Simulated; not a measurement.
# TaPbO4: a trial structure relaxed, part 4 of 4

Where does this trial cell of TaPbO4 go when cell and atoms are let free?

DFT PBE, scalar-relativistic, plane waves, PAW. The steps go on from the part before.

## (6) Changed: mp_grid.shift [0.5, 0.5, 0.5]

File input.yaml:

```yaml
crystal:
  lattice:
    - [0.0, 3.9337748903, 3.9337748903]
    - [3.9337748903, 0.0, 3.9337748903]
    - [3.9337748903, 3.9337748903, 0.0]
  atoms:
    - { symbol: Ta, position: [0.0, 0.0, 0.0], spin: 2.36 }
    - { symbol: Pb, position: [0.5, 0.5, 0.5] }
    - { symbol: O, position: [0.3519052381, 0.3519052381, 0.3519052381], spin: -0.47 }
    - { symbol: O, position: [0.3519052381, 0.9442842858, 0.3519052381], spin: -0.47 }
    - { symbol: O, position: [0.3519052381, 0.3519052381, 0.9442842858], spin: -0.47 }
    - { symbol: O, position: [0.9442842858, 0.3519052381, 0.3519052381], spin: -0.47 }
basis:
  ecutwfc: 420
kpoints:
  mp_grid: { grid: [8, 8, 8], shift: [0.5, 0.5, 0.5] }
hamiltonian:
  xc: pbe
scf:
  occupations: { method: gaussian, width: 0.1 }
output:
  forces: true
  eigenvalues: true
  stress: true
magnetization:
  spin_polarized: true
```

The run is started by

```sh
$ dft run input.yaml --threads 1 --pin off --max-ram 2560MiB --backend cpu --events-out ev --progress --plain --runs-dir out
```

The log of the run:

```text
Warning: crystal.symmetry: narrowed to the stabiliser of the k-point mesh — unitary ops 24 → 6; excluded 18 operations that carry a point of the 8×8×8 mesh (shift [0.5, 0.5, 0.5]) off the mesh (the run samples exactly the mesh kpoints.mp_grid names, as under crystal.symmetry.detect: false, and its converged state has the mesh's symmetry, not the crystal's; ε∞, the Born charges and the force constants of a linear response (`dielectric:` by the response, `phonons.method: dfpt`) are averaged over those of the crystal's operations that the state keeps within a tolerance, where `mesh_tensors`, `unaveraged_element` or `gamma_mean_max_change_ev_ang2` stands beside them; a row that `dielectric.field_direction` solves alone is averaged likewise, with nothing beside; a Γ-centred mesh of equal divisions is mapped onto itself by every operation and keeps the whole group, as does a half-shifted one under kpoints.further_shifts: images)
Warning: RAYON_NUM_THREADS=1 ignored (pool sized by the plan → 1); use --threads N
Engine: dft, x86_64-unknown-linux-gnu
Pseudopotentials: kind: paw
Pseudopotential: Ta, paw, valence charge 13, recommended cutoff 420 eV (normal), Ta.paw
Pseudopotential: Pb, paw, valence charge 14, recommended cutoff 420 eV (normal), Pb.paw
Pseudopotential: O, paw, valence charge 6, recommended cutoff 420 eV (normal), O.paw
Functional definition: PBE
  parameter kappa = 0.804
  parameter beta = 0.06672455060314922
  exchange = pbe_x(kappa = kappa, mu = beta*pi^2/3)
  correlation = pbe_c(beta = beta)
Crystal: 6 atoms, lattice volume = 121.747 Å³
Basis set: ecut = 420 eV, 2421 PW (Γ), exchange–correlation on 80×80×80 points (8 copies of the dense FFT grid, shifted against one another)
Bands: 34, of which v1, the nominal top of the filled ones, is band 26 counted from 1 (25 counted from 0)
Symmetry: 6 space group operations
k-points: 60 of 512 (time reversal used)
Non-local potential: Ta, projectors of the file, l = 0: 3, l = 1: 2, l = 2: 2, l = 3: 1
Non-local potential: Pb, projectors of the file, l = 0: 2, l = 1: 2, l = 2: 2, l = 3: 2
Non-local potential: O, projectors of the file, l = 0: 2, l = 1: 2, l = 2: 1
PAW form: soft (Blöchl's): semilocal exchange-correlation on the pseudo side does not see the compensation charge
PAW one-centre angular grid: Ta, 590 points (default); XC on 64 Gauss nodes
PAW one-centre angular grid: Pb, 590 points (default); XC on 64 Gauss nodes
PAW one-centre angular grid: O, 110 points (default); XC on 64 Gauss nodes
Initial density: superposition of atomic densities (chi_scale 0.1, normalization cell, long waves kept (reshape's long-wave potential 0.04 eV rms))
Starting moments: Σ|m| = 4.24 μB on 5 of 6 sites
Initial wavefunctions: pseudopotential atomic-orbital guess
Functional: x = pbe(κ = 0.804, μ = 0.2195149727645171), c = pbe(β = 0.06672455060314922)
SCF iter   1: F=—  HF=-24091.597048 eV  |F-HF|=—  |Δ(HF+E_count)|=         —  Δρ=6.85e-2 (↑6.85e-2 ↓2.18e-2)  dr2=1.40e1  dr2_m=1.05e0  M=0.850 μB ∫|m|=6.783 μB  β_m=0.30  ethr=3.10e-3  ⟨swp⟩=6.1  Hψ=17371  notcnv=0
Mixer restart at iter 1: flushing history
preconditioner: auto → Kerker (q_TF=auto, 2.360 Å⁻¹)  [metal: Δε(μ)=0.002 eV  Ē_g=10.551 eV  σ=0.100 eV  W_gap=0.01  n_scr=26 (ndim 8)  ℏωp=22.1 eV  f_vac=0.090  D(μ)=4.99/eV (n_scr^D=50)]
spin=Collinear: Kerker preconditioning applied to the charge; magnetization (m = ρ↑ − ρ↓) channel mixes plain (no charge-response kernel on spin).
SCF iter   2: F=—  HF=-24089.955251 eV  |F-HF|=—  |Δ(HF+E_count)|=    1.64e0  Δρ=3.49e-2 (↑3.49e-2 ↓1.58e-2)  dr2=4.56e0  dr2_m=3.14e-1  M=0.946 μB ∫|m|=6.326 μB  β_m=0.46  ethr=3.10e-3  ⟨swp⟩=3.6  Hψ=8554  notcnv=0  defer=196
SCF iter   3: F=—  HF=-24089.683454 eV  |F-HF|=—  |Δ(HF+E_count)|=   2.72e-1  Δρ=1.60e-2 (↑1.60e-2 ↓9.06e-3)  dr2=5.57e-1  dr2_m=7.74e-2  M=0.993 μB ∫|m|=5.039 μB  β_m=0.71  ethr=3.10e-3  ⟨swp⟩=3.0  Hψ=8529  notcnv=0  defer=186
SCF iter   4: F=—  HF=-24090.676336 eV  |F-HF|=—  |Δ(HF+E_count)|=   9.93e-1  Δρ=1.48e-2 (↑1.48e-2 ↓3.22e-3)  dr2=7.04e-1  dr2_m=5.99e-2  M=0.993 μB ∫|m|=4.383 μB  β_m=0.85  ethr=1.09e-3  ⟨swp⟩=2.7  Hψ=7000  notcnv=0  defer=177
SCF iter   5: F=—  HF=-24090.834084 eV  |F-HF|=—  |Δ(HF+E_count)|=   1.58e-1  Δρ=3.12e-3 (↑3.12e-3 ↓2.36e-3)  dr2=3.24e-2  dr2_m=4.55e-3  M=0.990 μB ∫|m|=4.575 μB  β_m=0.93  ethr=1.09e-3  ⟨swp⟩=3.1  Hψ=7149  notcnv=0  defer=179
SCF iter   6: F=—  HF=-24090.845365 eV  |F-HF|=—  |Δ(HF+E_count)|=   1.13e-2  Δρ=2.64e-3 (↑2.64e-3 ↓8.18e-4)  dr2=1.71e-2  dr2_m=2.47e-3  M=0.992 μB ∫|m|=4.779 μB  β_m=0.96  ethr=6.36e-5  ⟨swp⟩=2.1  Hψ=6963  notcnv=0  defer=179
SCF iter   7: F=—  HF=-24090.850469 eV  |F-HF|=—  |Δ(HF+E_count)|=   5.10e-3  Δρ=5.50e-4 (↑5.50e-4 ↓3.65e-4)  dr2=2.11e-3  dr2_m=7.88e-5  M=0.992 μB ∫|m|=4.779 μB  β_m=0.98  ethr=3.36e-5  ⟨swp⟩=2.0  Hψ=6632  notcnv=0  defer=179
SCF iter   8: F=—  HF=-24090.853543 eV  |F-HF|=—  |Δ(HF+E_count)|=   3.07e-3  Δρ=1.86e-4 (↑1.86e-4 ↓1.75e-4)  dr2=3.00e-4  dr2_m=7.09e-6  M=0.992 μB ∫|m|=4.781 μB  β_m=0.99  ethr=4.13e-6  ⟨swp⟩=2.0  Hψ=5732  notcnv=0  defer=179
SCF iter   9: F=—  HF=-24090.854490 eV  |F-HF|=—  |Δ(HF+E_count)|=   9.47e-4  Δρ=3.97e-4 (↑3.97e-4 ↓6.10e-5)  dr2=5.13e-4  dr2_m=4.14e-5  M=0.992 μB ∫|m|=4.785 μB  β_m=1.00  ethr=5.88e-7  ⟨swp⟩=2.5  Hψ=7315  notcnv=0  defer=179
SCF iter  10: F=—  HF=-24090.854630 eV  |F-HF|=—  |Δ(HF+E_count)|=   1.40e-4  Δρ=4.70e-5 (↑4.70e-5 ↓2.50e-5)  dr2=9.60e-6  dr2_m=2.78e-7  M=0.992 μB ∫|m|=4.773 μB  β_m=1.00  ethr=5.88e-7  ⟨swp⟩=2.0  Hψ=5120  notcnv=0  defer=179
SCF iter  11: F=—  HF=-24090.854546 eV  |F-HF|=—  |Δ(HF+E_count)|=   8.46e-5  Δρ=3.09e-5 (↑3.09e-5 ↓1.30e-5)  dr2=2.84e-6  dr2_m=1.92e-7  M=0.992 μB ∫|m|=4.769 μB  β_m=0.92  ethr=1.88e-8  ⟨swp⟩=2.0  Hψ=5624  notcnv=0  defer=179
SCF iter  12: F=—  HF=-24090.854547 eV  |F-HF|=—  |Δ(HF+E_count)|=   1.26e-6  Δρ=7.54e-6 (↑7.54e-6 ↓3.36e-6)  dr2=1.71e-7  dr2_m=1.02e-8  M=0.992 μB ∫|m|=4.770 μB  β_m=0.96  ethr=5.57e-9  ⟨swp⟩=2.0  Hψ=5300  notcnv=0  defer=179
SCF iter  13: F=—  HF=-24090.854547 eV  |F-HF|=—  |Δ(HF+E_count)|=   4.52e-7  Δρ=1.67e-6 (↑1.67e-6 ↓1.08e-6)  dr2=7.86e-9  dr2_m=4.11e-10  M=0.992 μB ∫|m|=4.770 μB  β_m=0.98  ethr=3.35e-10  ⟨swp⟩=2.0  Hψ=5634  notcnv=0  defer=179
SCF iter  14: F=-24090.854547 eV  HF=-24090.854547 eV  |F-HF|=1.19e-8  |Δ(HF+E_count)|=   5.97e-8  Δρ=2.17e-6 (↑2.17e-6 ↓9.13e-7)  dr2=1.82e-8  dr2_m=5.56e-10  M=0.992 μB ∫|m|=4.770 μB  ethr=1.54e-11  ⟨swp⟩=9.2  Hψ=17868  notcnv=0
SCF 1 converged in 14 iterations: F = -24090.854547 eV  dr2 = 1.82e-8
SCF converged after 14 iterations
Magnetization: 0.9922 μB (25.9961 up, 25.0039 down)
Absolute magnetization: 4.7697 μB (∫|ρ↑−ρ↓|, with the PAW one-centre terms)
Spin contamination: 1.2365 ħ² per cell (⟨S²⟩ above its minimum at these occupations)
Per-site moments (μB) at R_I (Å): [(2.1629638424215476, 1.3290209105924649), (-0.0148576452638306, 0.8324607724651449), (-0.4281960132534783, 0.8324607724651449), (-0.4278758437734617, 0.8324607724651452), (-0.4278758437734615, 0.8324607724651452), (-0.42787584377346216, 0.8324607724651452)]
Free energy (F): -24090.854547 eV
Harris-Foulkes:  -24090.854547 eV  (|F-HF|=1.19e-8)
Internal energy: -24090.828851 eV  (E = F + TS)
E sigma→0 (E₀):  -24090.841699 eV
Entropy (-TS):   -0.025696 eV (-4.283 meV/atom)
Fermi energy:    5.120898 eV
--- Per-component energies (eV) ---
  E_band       = -443.831836
  E_kinetic    = 1336.935840
  E_local      = -4254.431077  (includes V_loc(G=0)·N_el)
  E_nonlocal   = 560.667338
  E_hartree    = 1603.653682
  E_xc         = -720.744952
  E_vxc        = -695.393843  (∫ρ·V_xc dr)
  E_paw        = -19438.576107  (= ΣΔE_a)
  E_vpaw       = -598.923507  (= ΣTr[D̂ρ^β])
  E_aug_tail   = 0.009293  (compensation charges beyond the density's cutoff)
  E_ewald      = -3178.342867
  E_smearing   = -0.025696  (= −TS)
  E_closure    = -0.000000  (closes the sum)
  Σ components = -24090.854547   (vs F -24090.854547, Δ=0.00e0)
--- Forces (eV/Å), atoms counted from 1 ---
  atom   1  Ta    -0.00007185    -0.00007185    -0.00007185
  atom   2  Pb     0.00005921     0.00005921     0.00005921
  atom   3  O      0.00202444     0.00202444     0.00202444
  atom   4  O     -0.00192215     0.00183148    -0.00192215
  atom   5  O     -0.00192215    -0.00192215     0.00183148
  atom   6  O      0.00183148    -0.00192215    -0.00192215
  max |Σ_I F_I| component: 1.02e-6 eV/Å
--- Stress (GPa, compression-positive) ---
        0.043778       0.000814       0.000814
        0.000814       0.043778       0.000814
        0.000814       0.000814       0.043778
  P = ⅓ Tr σ = 0.0438 GPa (0.438 kbar)
--- Band table (eV; the first three rows and the last of 120) ---
  k-point 0 ↑: bands = ["-64.8199", "-31.3610", "-31.3610", "-31.3609", "-12.9141", "-12.4517", "-12.4517", "-12.4338", "-10.4382", "-10.4382", "-8.9607", "-8.9396", "-8.9396", "-2.7091", "1.4130", "1.4411", "1.4411", "2.7905", "2.7905", "3.7325", "4.7510", "4.7510", "4.7542", "5.0722", "5.0765", "5.0765", "5.5959", "5.6040", "5.6040", "5.7072", "5.7072", "7.3818", "10.7741", "10.8668"]
  k-point 1 ↑: bands = ["-64.8199", "-31.3610", "-31.3610", "-31.3609", "-12.9526", "-12.4505", "-12.4492", "-12.3512", "-10.4381", "-10.4378", "-9.0697", "-8.9484", "-8.9442", "-2.5168", "1.3409", "1.5003", "1.5485", "2.8259", "2.8350", "3.6694", "4.5561", "4.6049", "4.6512", "5.0329", "5.0511", "5.1482", "5.4621", "5.4993", "5.5282", "5.7553", "5.7681", "7.6283", "10.4842", "10.8575"]
  k-point 2 ↑: bands = ["-64.8199", "-31.3611", "-31.3610", "-31.3609", "-13.0073", "-12.4475", "-12.4459", "-12.2027", "-10.4375", "-10.4372", "-9.2829", "-8.9613", "-8.9555", "-2.1239", "1.2871", "1.6616", "1.7300", "2.8881", "2.9065", "3.1525", "4.2706", "4.3308", "4.6911", "5.0022", "5.0181", "5.1235", "5.3911", "5.4086", "5.4536", "5.7843", "5.8213", "7.9153", "10.0441", "10.9729"]
  k-point 59 ↓: bands = ["-63.8688", "-30.0376", "-30.0375", "-30.0375", "-13.6143", "-12.8936", "-12.8921", "-12.6264", "-10.4414", "-10.4408", "-9.7709", "-9.2980", "-9.2892", "-1.8261", "1.0788", "1.5399", "1.6420", "1.7838", "2.4024", "2.4336", "3.4971", "3.5636", "4.1898", "4.3953", "4.5876", "6.5451", "6.7149", "6.8356", "6.8827", "7.0405", "7.0632", "7.9640", "10.1849", "11.6493"]
```

It took 1.9 min on 1 thread of Intel Xeon at 2.50GHz (Skylake/Cascade Lake), shared host; peak memory 0.68 GiB.

| run | ending | energy change | pressure (GPa) | gap (eV) | abs. moment (μB) | force (eV/Å) | cycles | time |
| --- | --- | --- | --- | --- | --- | --- | --- | --- |
| step 5 | converged | 0 | 0.0 | 0.00 | 4.77 | 0.00 | - | 3.4 min |
| variant | converged | 0.0 meV/atom | 0.0 | 0.00 | 4.77 | 0.00 | 14 | 1.9 min |

Changing the k-point mesh hardly moves the energy: 0.0 meV/atom.

## (7) Results

The summary covers parts 1 to 4. Changes of volume or cell count from the first structure of part 1.

| quantity | value |
| --- | --- |
| symmetry at the end (tolerance 0.05 Å) | space group F-43m (No. 216) |
| conventional cell | a = 7.868 Å, b = 7.868 Å, c = 7.868 Å, α = 90.00°, β = 90.00°, γ = 90.00° |
| volume | 20.29 Å³/atom |
| energy over the elements (uncorrected; H, N, O, F and Cl as molecules) | +1.28 eV/atom |
| gap on the mesh | none (metal) |
| total moment | 1.00 μB/cell |

In words: The space group F-43m (No. 216) is kept, and the volume per atom grows by 46.9 % from the first guess. With a positive formation energy it can't be a ground state. No finished test with a distortion of lower symmetry is shown, so the end may be a saddle point. Spin-orbit coupling is left out for Pb, Ta. An odd count of electrons in a cell without spin polarisation forces a partly filled band, so those cells are metals by count; spin or a larger cell could change that. Where forces pass 15 eV/Å atoms stand far too close, the PAW spheres overlap strongly and those numbers are rough. Other magnetic orders were not searched.
